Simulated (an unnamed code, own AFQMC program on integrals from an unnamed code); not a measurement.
**TiCH2Cl3O (doublet): AFQMC on the coupled-cluster ladder as a fragment species, def2-SVP**

Aim: compute TiCH2Cl3O (doublet) with auxiliary-field quantum Monte Carlo on the same integrals as coupled cluster, and set the energies side by side.

Method: def2-SVP, frozen cores; program: unnamed code, Gaussian basis, and an in-house AFQMC program on its integrals; all values are calculated.

The runs, in order: PBE (unrestricted); CCSD(T) on UHF; r2SCAN (unrestricted); PBE0 (unrestricted); B3LYP (unrestricted); CCSD(T) on UHF; MP2 on UHF; PBE (unrestricted); r2SCAN (unrestricted); PBE0 (unrestricted); B3LYP (unrestricted); wB97M-V (unrestricted); B2PLYP (unrestricted); wB97M-V (unrestricted); B2PLYP (unrestricted); Phaseless AFQMC, CISD trial on UHF.

4 further runs of the same task are left out: 4 that didn't finish.

**1. The geometry**

The geometry is a PBE0/def2-SVP stationary point (not a proven minimum).

8 atoms, charge 0, spin multiplicity 2.

Atoms are counted from 1 here; the program's logs count them from 0.

Bond lengths: C1–O2 1.274 Å, C1–H7 1.097 Å, C1–H8 1.097 Å, O2–Ti3 1.794 Å, Ti3–Cl4 2.193 Å, Ti3–Cl5 2.185 Å, Ti3–Cl6 2.191 Å. Angles: O2–C1–H7 119.1°, O2–C1–H8 119.1°, H7–C1–H8 121.8°, C1–O2–Ti3 179.2°, O2–Ti3–Cl4 105.6°, O2–Ti3–Cl5 108.5°, O2–Ti3–Cl6 106.6°, Cl4–Ti3–Cl5 112.3°, Cl4–Ti3–Cl6 110.3°, Cl5–Ti3–Cl6 113.1°.

**2. PBE (unrestricted)**

in.yaml reads:

```yaml
crystal:
  periodic: [false, false, false]
  atoms:
    - {symbol: C, position_ang: [0.442997, -1.211608, 1.014226]}
    - {symbol: O, position_ang: [0.196476, -0.196667, 0.284178]}
    - {symbol: Ti, position_ang: [-0.174149, 1.231098, -0.737645]}
    - {symbol: Cl, position_ang: [-2.001215, 0.714882, -1.834972]}
    - {symbol: Cl, position_ang: [1.519718, 1.588636, -2.071017]}
    - {symbol: Cl, position_ang: [-0.556937, 2.897806, 0.631713]}
    - {symbol: H, position_ang: [1.341975, -1.807296, 0.813104]}
    - {symbol: H, position_ang: [-0.249865, -1.465850, 1.825613]}
basis:
  gaussian: {orbitals: def2-SVP}
magnetization: {spin_polarized: true, initial_magnetization: 1}
hamiltonian: {xc: {name: PBE}}
output: {orbitals: {seedname: orbitals}}
```

On the command line:

```
> dft run in.yaml --threads 1 --pin off --events-out ev --progress --plain --max-ram 5120MiB --backend cpu
```

What it wrote:

```text
Functional definition: PBE
  name "PBE"
  cite "Perdew, Burke & Ernzerhof, Phys. Rev. Lett. 77, 3865 (1996) doi:10.1103/PhysRevLett.77.3865"
  parent pbe
  parameter kappa = 0.804
  parameter beta = 0.06672455060314922
  exchange = pbe_x(kappa = kappa, mu = beta*pi^2/3)
  correlation = pbe_c(beta = beta)
1382 factors; their error is unknown
mean field evaluation 1: about -63758.5368 eV, gradient 3.5e1 eV
mean field evaluation 2: about -63638.8596 eV, gradient 1.7e2 eV
mean field evaluation 4: about -63734.0607 eV, gradient 9.0e1 eV
mean field evaluation 8: about -63763.9925 eV, gradient 6.8e-2 eV
mean field evaluation 16: about -63763.3595 eV, gradient 2.2e0 eV
mean field -63763.99251442 eV, -2343.2835041184 hartree, gradient 2.2e-5 eV, S^2 0.755345; 2 other end points of the search recorded, 0 dependent functions left out
reference -63763.99261442 eV, -2343.2835077934 hartree; 45, 44 occupied and 78, 79 virtual orbitals, 1382 factors
Total energy: -63763.99261442 eV, -2343.2835077934 hartree
```

It took 10 s on 1 thread of AMD EPYC 7R13 (Zen 3), shared host; peak memory 3.1 GiB.

From the report: ⟨S²⟩ of the determinant 0.755 (pure doublet: 0.75).

**3. CCSD(T) on UHF**

Edit in.yaml of step 2 so:

```diff
@@ -14,3 +14,2 @@
 magnetization: {spin_polarized: true, initial_magnetization: 1}
-hamiltonian: {xc: {name: PBE}}
-output: {orbitals: {seedname: orbitals}}
+correlation: {method: ccsd_t, electrons: outside_noble_gas, hamiltonian_folder: ham}
```

On the command line:

```
> dft run in.yaml --threads 1 --pin off --events-out ev --progress --plain --max-ram 15360MiB --backend cuda --devices 0, --max-vram 18GiB
```

What it wrote:

```text
Functional definition: HF
  name "HF"
  cite "Fock, Z. Phys. 61, 126 (1930) doi:10.1007/BF01340294"
  parent pbe
  exchange = exact_x
  correlation = 0
1202 factors; integrals over basis functions are off by at most 1.1e-3 eV
mean field evaluation 1: about -63676.2778 eV, gradient 3.4e1 eV
mean field evaluation 2: about -63676.4107 eV, gradient 3.5e1 eV
mean field evaluation 4: about -63683.7709 eV, gradient 5.4e0 eV
mean field evaluation 8: about -63684.0666 eV, gradient 1.1e0 eV
mean field evaluation 16: about -63684.9515 eV, gradient 3.7e-1 eV
mean field evaluation 32: about -63683.9307 eV, gradient 9.2e-1 eV
mean field evaluation 64: about -63684.9445 eV, gradient 7.8e-1 eV
mean field evaluation 96: about -63678.4811 eV, gradient 1.0e1 eV
mean field evaluation 128: about -63684.6526 eV, gradient 3.1e-1 eV
mean field evaluation 160: about -63676.4641 eV, gradient 2.7e1 eV
mean field evaluation 192: about -63681.2225 eV, gradient 4.1e0 eV
mean field evaluation 224: about -63680.5316 eV, gradient 3.2e0 eV
mean field evaluation 256: about -63684.6547 eV, gradient 8.7e-3 eV
mean field evaluation 288: about -63683.9603 eV, gradient 4.2e-1 eV
mean field evaluation 320: about -63681.1323 eV, gradient 2.2e-1 eV
mean field evaluation 352: about -63682.7358 eV, gradient 5.8e0 eV
mean field evaluation 384: about -63681.1141 eV, gradient 5.1e-1 eV
mean field evaluation 416: about -63676.1859 eV, gradient 2.7e1 eV
mean field evaluation 448: about -63684.6294 eV, gradient 1.2e0 eV
mean field evaluation 480: about -63684.9549 eV, gradient 1.8e-3 eV
mean field evaluation 512: about -63684.4531 eV, gradient 1.1e0 eV
mean field evaluation 544: about -63680.7054 eV, gradient 1.1e0 eV
mean field evaluation 576: about -63682.2504 eV, gradient 2.5e0 eV
mean field evaluation 608: about -63680.6991 eV, gradient 1.2e-1 eV
mean field evaluation 640: about -63680.6728 eV, gradient 7.1e-1 eV
mean field evaluation 672: about -63681.8762 eV, gradient 7.0e-2 eV
mean field evaluation 704: about -63681.7986 eV, gradient 5.2e-1 eV
mean field evaluation 736: about -63681.6899 eV, gradient 3.8e-1 eV
mean field evaluation 768: about -63681.6798 eV, gradient 8.9e-1 eV
mean field evaluation 800: about -63678.2356 eV, gradient 2.2e1 eV
mean field evaluation 832: about -63683.7355 eV, gradient 6.5e-1 eV
mean field -63684.95493709 eV, -2340.3789267252 hartree, gradient 2.0e-6 eV, S^2 0.823775; 21 other end points of the search recorded, 0 dependent functions left out
determinant -63684.95493709 eV, -2340.3789267252 hartree, with singles and doubles -63708.11124008 eV, -2341.2299051641 hartree
determinant -63684.65468472 eV, -2340.3678926542 hartree, with singles and doubles -63707.35924394 eV, -2341.2022698158 hartree
determinant -63683.96772494 eV, -2340.3426473479 hartree, with singles and doubles -63706.77330225 eV, -2341.1807368559 hartree
determinant -63683.88775251 eV, -2340.3397084153 hartree, with singles and doubles -63706.58791946 eV, -2341.1739241640 hartree
determinant -63683.73822011 eV, -2340.3342132008 hartree, with singles and doubles -63706.50626642 eV, -2341.1709234700 hartree
determinant -63681.87628941 eV, -2340.2657885098 hartree, with singles and doubles -63703.69842588 eV, -2341.0677372334 hartree
determinant -63681.87194612 eV, -2340.2656288969 hartree, with singles and doubles -63703.91547917 eV, -2341.0757137947 hartree
determinant -63681.85693445 eV, -2340.2650772280 hartree, with singles and doubles -63703.79336871 eV, -2341.0712263180 hartree
determinant -63681.72845937 eV, -2340.2603558559 hartree, with singles and doubles -63703.55658937 eV, -2341.0625248380 hartree
26 core orbitals not correlated: weight in the atoms' cores, before any rotation towards them, 0.981 or more for the frozen orbitals, at most 0.017 for the correlated occupied ones
reference -63684.95493709 eV, -2340.3789267252 hartree; 19, 18 occupied and 78, 79 virtual orbitals, 1202 factors
second order -21.47523277 eV of doubles, -0.00000000 eV of singles
cycle   1  -23.16976678 eV  change   -1.3e-2 eV  update   1.5e-2
cycle   2  -23.18226627 eV  change   -1.2e-2 eV  update   1.3e-2
cycle   3  -23.21815664 eV  change   -3.6e-2 eV  update   1.1e-2
cycle   4  -23.22456354 eV  change   -6.4e-3 eV  update   5.3e-3
cycle   5  -23.24378047 eV  change   -1.9e-2 eV  update   3.2e-3
cycle   6  -23.24878040 eV  change   -5.0e-3 eV  update   1.8e-3
cycle   7  -23.25099751 eV  change   -2.2e-3 eV  update   1.4e-3
cycle   8  -23.25035133 eV  change    6.5e-4 eV  update   1.0e-3
cycle   9  -23.24868481 eV  change    1.7e-3 eV  update   5.7e-4
cycle  10  -23.24892148 eV  change   -2.4e-4 eV  update   2.9e-4
cycle  11  -23.24910755 eV  change   -1.9e-4 eV  update   1.4e-4
cycle  12  -23.24903778 eV  change    7.0e-5 eV  update   6.0e-5
cycle  13  -23.24894263 eV  change    9.5e-5 eV  update   2.8e-5
cycle  14  -23.24888883 eV  change    5.4e-5 eV  update   1.5e-5
cycle  15  -23.24886727 eV  change    2.2e-5 eV  update   9.8e-6
perturbative correction -0.93949863 eV, -0.0345259378 hartree
Total energy: -63709.14330299 eV, -2341.2678327764 hartree
```

Wall time 14 s (1 × NVIDIA H100 80GB HBM3 with 1 thread of AMD EPYC 7R13 (Zen 3), shared host); peak host memory 3.1 GiB.

From the report: ⟨S²⟩ of the determinant 0.824 (pure doublet: 0.75); correlation -24.1884 eV; T1 0.050; largest double amplitude 0.07.

This run also writes the integrals to the folder ham.

**4. r2SCAN (unrestricted)**

Edit in.yaml of step 3 so:

```diff
@@ -14,2 +14,2 @@
 magnetization: {spin_polarized: true, initial_magnetization: 1}
-correlation: {method: ccsd_t, electrons: outside_noble_gas, hamiltonian_folder: ham}
+hamiltonian: {xc: {name: r2SCAN}}
```

On the command line:

```
> dft run in.yaml --threads 1 --pin off --events-out ev --progress --plain --max-ram 5120MiB --backend cpu
```

What it wrote:

```text
Functional definition: r2SCAN
  name "r2SCAN"
  cite "Furness, Kaplan, Ning, Perdew & Sun, J. Phys. Chem. Lett. 11, 8208 (2020) doi:10.1021/acs.jpclett.0c02405"
  cite "Furness, Kaplan, Ning, Perdew & Sun, J. Phys. Chem. Lett. 11, 9248 (2020) doi:10.1021/acs.jpclett.0c03077"
  parent r2scan
  parameter k0 = 0.174
  parameter k1 = 0.065
  parameter a1 = 4.9479
  exchange = r2scan_x(k0 = k0, k1 = k1, a1 = a1)
  correlation = r2scan_c
1382 factors; their error is unknown
mean field evaluation 1: about -63779.6149 eV, gradient 3.3e1 eV
mean field evaluation 2: about -63610.1080 eV, gradient 2.1e2 eV
mean field evaluation 4: about -63777.1108 eV, gradient 4.2e1 eV
mean field evaluation 8: about -63784.4468 eV, gradient 1.4e-1 eV
mean field evaluation 16: about -63784.3826 eV, gradient 1.4e-3 eV
mean field -63784.38261247 eV, -2344.0328264007 hartree, gradient 3.6e-5 eV, S^2 0.763077; 2 other end points of the search recorded, 0 dependent functions left out
reference -63784.38266273 eV, -2344.0328282478 hartree; 45, 44 occupied and 78, 79 virtual orbitals, 1382 factors
Total energy: -63784.38266273 eV, -2344.0328282478 hartree
```

It took 20 s on 1 thread of AMD EPYC 7R13 (Zen 3), shared host; peak memory 3.1 GiB.

From the report: ⟨S²⟩ of the determinant 0.763 (pure doublet: 0.75).

**5. PBE0 (unrestricted)**

Edit in.yaml of step 4 so:

```diff
@@ -14,2 +14,3 @@
 magnetization: {spin_polarized: true, initial_magnetization: 1}
-hamiltonian: {xc: {name: r2SCAN}}
+hamiltonian: {xc: {name: PBE0}}
+output: {orbitals: {seedname: orbitals}}
```

The command is unchanged.

What it wrote:

```text
Functional definition: PBE0
  name "PBE0"
  cite "Adamo & Barone, J. Chem. Phys. 110, 6158 (1999) doi:10.1063/1.478522"
  cite "Perdew, Burke & Ernzerhof, Phys. Rev. Lett. 77, 3865 (1996) doi:10.1103/PhysRevLett.77.3865"
  parent pbe
  parameter a = 0.25
  parameter kappa = 0.804
  parameter beta = 0.06672455060314922
  exchange = (1 - a)*pbe_x(kappa = kappa, mu = beta*pi^2/3) + a*exact_x
  correlation = pbe_c(beta = beta)
1202 factors; integrals over basis functions are off by at most 1.1e-3 eV
mean field evaluation 1: about -63761.0981 eV, gradient 3.5e1 eV
mean field evaluation 2: about -63561.0608 eV, gradient 2.4e2 eV
mean field evaluation 4: about -63766.3066 eV, gradient 1.1e1 eV
mean field evaluation 8: about -63767.0379 eV, gradient 7.6e-1 eV
mean field evaluation 16: about -63767.0426 eV, gradient 4.8e-3 eV
mean field evaluation 32: about -63766.8005 eV, gradient 2.0e0 eV
mean field -63767.04262696 eV, -2343.3955936867 hartree, gradient 1.8e-5 eV, S^2 0.766615; 2 other end points of the search recorded, 0 dependent functions left out
reference -63767.04270278 eV, -2343.3955964733 hartree; 45, 44 occupied and 78, 79 virtual orbitals, 1202 factors
Total energy: -63767.04270278 eV, -2343.3955964733 hartree
```

It took 15 s on 1 thread of AMD EPYC 7R13 (Zen 3), shared host; peak memory 3.1 GiB.

From the report: ⟨S²⟩ of the determinant 0.767 (pure doublet: 0.75).

**6. B3LYP (unrestricted)**

Edit in.yaml of step 5 so:

```diff
@@ -14,3 +14,2 @@
 magnetization: {spin_polarized: true, initial_magnetization: 1}
-hamiltonian: {xc: {name: PBE0}}
-output: {orbitals: {seedname: orbitals}}
+hamiltonian: {xc: {name: B3LYP}}
```

Launched as before.

What it wrote:

```text
Functional definition: B3LYP
  name "B3LYP"
  cite "Stephens, Devlin, Chabalowski & Frisch, J. Phys. Chem. 98, 11623 (1994) doi:10.1021/j100096a001"
  cite "Becke, Phys. Rev. A 38, 3098 (1988) doi:10.1103/PhysRevA.38.3098"
  cite "Lee, Yang & Parr, Phys. Rev. B 37, 785 (1988) doi:10.1103/PhysRevB.37.785"
  cite "Vosko, Wilk & Nusair, Can. J. Phys. 58, 1200 (1980) doi:10.1139/p80-159"
  parameter a0 = 0.2
  parameter ax = 0.72
  parameter ac = 0.81
  exchange = (1 - a0 - ax)*slater_x + ax*b88_x + a0*exact_x
  correlation = (1 - ac)*vwn_rpa_c + ac*lyp_c
1202 factors; integrals over basis functions are off by at most 1.1e-3 eV
mean field evaluation 1: about -63783.5631 eV, gradient 3.7e1 eV
mean field evaluation 2: about -63551.0053 eV, gradient 2.6e2 eV
mean field evaluation 4: about -63788.8944 eV, gradient 1.4e1 eV
mean field evaluation 8: about -63789.9608 eV, gradient 7.8e-1 eV
mean field evaluation 16: about -63789.9648 eV, gradient 3.0e-3 eV
mean field -63789.96475578 eV, -2344.2379663838 hartree, gradient 5.0e-5 eV, S^2 0.761540; 2 other end points of the search recorded, 0 dependent functions left out
reference -63789.96512489 eV, -2344.2379799485 hartree; 45, 44 occupied and 78, 79 virtual orbitals, 1202 factors
Total energy: -63789.96512489 eV, -2344.2379799485 hartree
```

Wall time 13 s (1 thread of AMD EPYC 7R13 (Zen 3), shared host); peak memory 3.1 GiB.

From the report: ⟨S²⟩ of the determinant 0.762 (pure doublet: 0.75).

**7. CCSD(T) on UHF**

Edit in.yaml of step 6 so:

```diff
@@ -12,4 +12,4 @@
 basis:
-  gaussian: {orbitals: def2-SVP}
+  gaussian: {orbitals: def2-TZVPP}
 magnetization: {spin_polarized: true, initial_magnetization: 1}
-hamiltonian: {xc: {name: B3LYP}}
+correlation: {method: ccsd_t, electrons: outside_noble_gas}
```

On the command line:

```
> dft run in.yaml --threads 1 --pin off --events-out ev --progress --plain --max-ram 15360MiB --backend cuda --devices 0, --max-vram 18GiB
```

What it wrote:

```text
Functional definition: HF
  name "HF"
  cite "Fock, Z. Phys. 61, 126 (1930) doi:10.1007/BF01340294"
  parent pbe
  exchange = exact_x
  correlation = 0
1750 factors; integrals over basis functions are off by at most 6.8e-4 eV
mean field evaluation 1: about -63697.5497 eV, gradient 3.8e1 eV
mean field evaluation 2: about -63697.5605 eV, gradient 3.8e1 eV
mean field evaluation 4: about -63703.9017 eV, gradient 4.6e0 eV
mean field evaluation 8: about -63704.0884 eV, gradient 4.7e-1 eV
mean field evaluation 16: about -63704.6896 eV, gradient 1.5e0 eV
mean field evaluation 32: about -63704.0816 eV, gradient 4.3e-1 eV
mean field evaluation 64: about -63704.0726 eV, gradient 4.7e-1 eV
mean field evaluation 96: about -63703.9517 eV, gradient 2.1e0 eV
mean field evaluation 128: about -63704.1034 eV, gradient 4.9e-1 eV
mean field evaluation 160: about -63704.6789 eV, gradient 1.8e0 eV
mean field evaluation 192: about -63704.3828 eV, gradient 2.7e0 eV
mean field evaluation 224: about -63704.4111 eV, gradient 4.4e-1 eV
mean field evaluation 256: about -63703.7848 eV, gradient 3.2e0 eV
mean field evaluation 288: about -63704.4467 eV, gradient 1.9e-2 eV
mean field evaluation 320: about -63703.6783 eV, gradient 1.9e-1 eV
mean field evaluation 352: about -63700.6003 eV, gradient 3.1e0 eV
mean field evaluation 384: about -63700.3555 eV, gradient 1.7e-1 eV
mean field evaluation 416: about -63701.7251 eV, gradient 2.8e-3 eV
mean field evaluation 448: about -63701.6381 eV, gradient 5.8e-1 eV
mean field evaluation 480: about -63700.6466 eV, gradient 2.1e0 eV
mean field evaluation 512: about -63702.1468 eV, gradient 2.8e0 eV
mean field evaluation 544: about -63700.2711 eV, gradient 5.5e0 eV
mean field evaluation 576: about -63700.3666 eV, gradient 7.9e-1 eV
mean field evaluation 608: about -63703.6793 eV, gradient 2.8e-4 eV
mean field -63704.75246829 eV, -2341.1064725774 hartree, gradient 8.1e-6 eV, S^2 0.831916; 16 other end points of the search recorded, 0 dependent functions left out
determinant -63704.75246829 eV, -2341.1064725774 hartree, with singles and doubles -63735.53871346 eV, -2342.2378462199 hartree
determinant -63704.44666186 eV, -2341.0952343986 hartree, with singles and doubles -63734.79667821 eV, -2342.2105769275 hartree
determinant -63703.67933732 eV, -2341.0670357417 hartree, with singles and doubles -63734.04495750 eV, -2342.1829517007 hartree
determinant -63701.72561223 eV, -2340.9952376688 hartree, with singles and doubles -63731.32340506 eV, -2342.0829364933 hartree
determinant -63701.72511898 eV, -2340.9952195424 hartree, with singles and doubles -63731.10456049 eV, -2342.0748941038 hartree
determinant -63701.70675040 eV, -2340.9945445094 hartree, with singles and doubles -63731.19536298 eV, -2342.0782310338 hartree
determinant -63701.57777351 eV, -2340.9898046962 hartree, with singles and doubles -63730.96135399 eV, -2342.0696313620 hartree
26 core orbitals not correlated: weight in the atoms' cores, before any rotation towards them, 0.977 or more for the frozen orbitals, at most 0.021 for the correlated occupied ones
reference -63704.75246829 eV, -2341.1064725774 hartree; 19, 18 occupied and 235, 236 virtual orbitals, 1750 factors
second order -28.86811472 eV of doubles, -0.00000000 eV of singles
cycle   1  -30.58000672 eV  change    -1.7e0 eV  update   3.7e-2
cycle   2  -30.66601581 eV  change   -8.6e-2 eV  update   1.9e-2
cycle   3  -30.67395836 eV  change   -7.9e-3 eV  update   1.5e-2
cycle   4  -30.71195749 eV  change   -3.8e-2 eV  update   1.3e-2
cycle   5  -30.74630149 eV  change   -3.4e-2 eV  update   7.9e-3
cycle   6  -30.75922379 eV  change   -1.3e-2 eV  update   4.1e-3
cycle   7  -30.76302202 eV  change   -3.8e-3 eV  update   2.3e-3
cycle   8  -30.76504667 eV  change   -2.0e-3 eV  update   1.7e-3
cycle   9  -30.76575856 eV  change   -7.1e-4 eV  update   1.2e-3
cycle  10  -30.76485565 eV  change    9.0e-4 eV  update   7.8e-4
cycle  11  -30.76452859 eV  change    3.3e-4 eV  update   4.5e-4
cycle  12  -30.76451849 eV  change    1.0e-5 eV  update   2.3e-4
cycle  13  -30.76460853 eV  change   -9.0e-5 eV  update   1.1e-4
cycle  14  -30.76458178 eV  change    2.7e-5 eV  update   5.5e-5
cycle  15  -30.76459605 eV  change   -1.4e-5 eV  update   2.6e-5
cycle  16  -30.76459741 eV  change   -1.4e-6 eV  update   1.3e-5
cycle  17  -30.76460291 eV  change   -5.5e-6 eV  update   9.0e-6
perturbative correction -1.66694732 eV, -0.0612591843 hartree
Total energy: -63737.18401852 eV, -2342.2983100658 hartree
```

Run time: 47 s. Hardware: 1 × NVIDIA H100 80GB HBM3 with 1 thread of AMD EPYC 7R13 (Zen 3), shared host; peak host memory 3.1 GiB.

From the report: ⟨S²⟩ of the determinant 0.832 (pure doublet: 0.75); correlation -32.4316 eV; T1 0.052; largest double amplitude 0.06.

**8. MP2 on UHF**

Edit in.yaml of step 7 so:

```diff
@@ -12,4 +12,4 @@
 basis:
-  gaussian: {orbitals: def2-TZVPP}
+  gaussian: {orbitals: "def2-QZVPP.json"}
 magnetization: {spin_polarized: true, initial_magnetization: 1}
-correlation: {method: ccsd_t, electrons: outside_noble_gas}
+correlation: {method: mp2, electrons: outside_noble_gas}
```

The command is unchanged.

What it wrote:

```text
Functional definition: HF
  name "HF"
  cite "Fock, Z. Phys. 61, 126 (1930) doi:10.1007/BF01340294"
  parent pbe
  exchange = exact_x
  correlation = 0
2908 factors; integrals over basis functions are off by at most 8.2e-4 eV
mean field evaluation 1: about -63699.0208 eV, gradient 3.8e1 eV
mean field evaluation 2: about -63699.0242 eV, gradient 3.8e1 eV
mean field evaluation 4: about -63705.4966 eV, gradient 4.7e0 eV
mean field evaluation 8: about -63705.6877 eV, gradient 4.7e-1 eV
mean field evaluation 16: about -63703.3084 eV, gradient 1.8e1 eV
mean field evaluation 32: about -63706.3558 eV, gradient 1.4e-1 eV
mean field evaluation 64: about -63706.3518 eV, gradient 1.8e-1 eV
mean field evaluation 96: about -63705.6777 eV, gradient 4.2e-1 eV
mean field evaluation 128: about -63705.7188 eV, gradient 5.7e-1 eV
mean field evaluation 160: about -63705.6688 eV, gradient 6.0e-1 eV
mean field -63706.35591952 eV, -2341.1653983233 hartree, gradient 5.1e-6 eV, S^2 0.830551; 9 other end points of the search recorded, 0 dependent functions left out
26 core orbitals not correlated: weight in the atoms' cores, before any rotation towards them, 0.977 or more for the frozen orbitals, at most 0.021 for the correlated occupied ones
reference -63706.35591952 eV, -2341.1653983233 hartree; 19, 18 occupied and 432, 433 virtual orbitals, 2908 factors
second order -31.40042213 eV of doubles, -0.00000000 eV of singles
Total energy: -63737.75634165 eV, -2342.3193425527 hartree
```

It took 17 s on 1 × NVIDIA H100 80GB HBM3 with 1 thread of AMD EPYC 7R13 (Zen 3), shared host; peak host memory 3.1 GiB.

From the report: ⟨S²⟩ of the determinant 0.831 (pure doublet: 0.75).

[end of part 1 of 2]
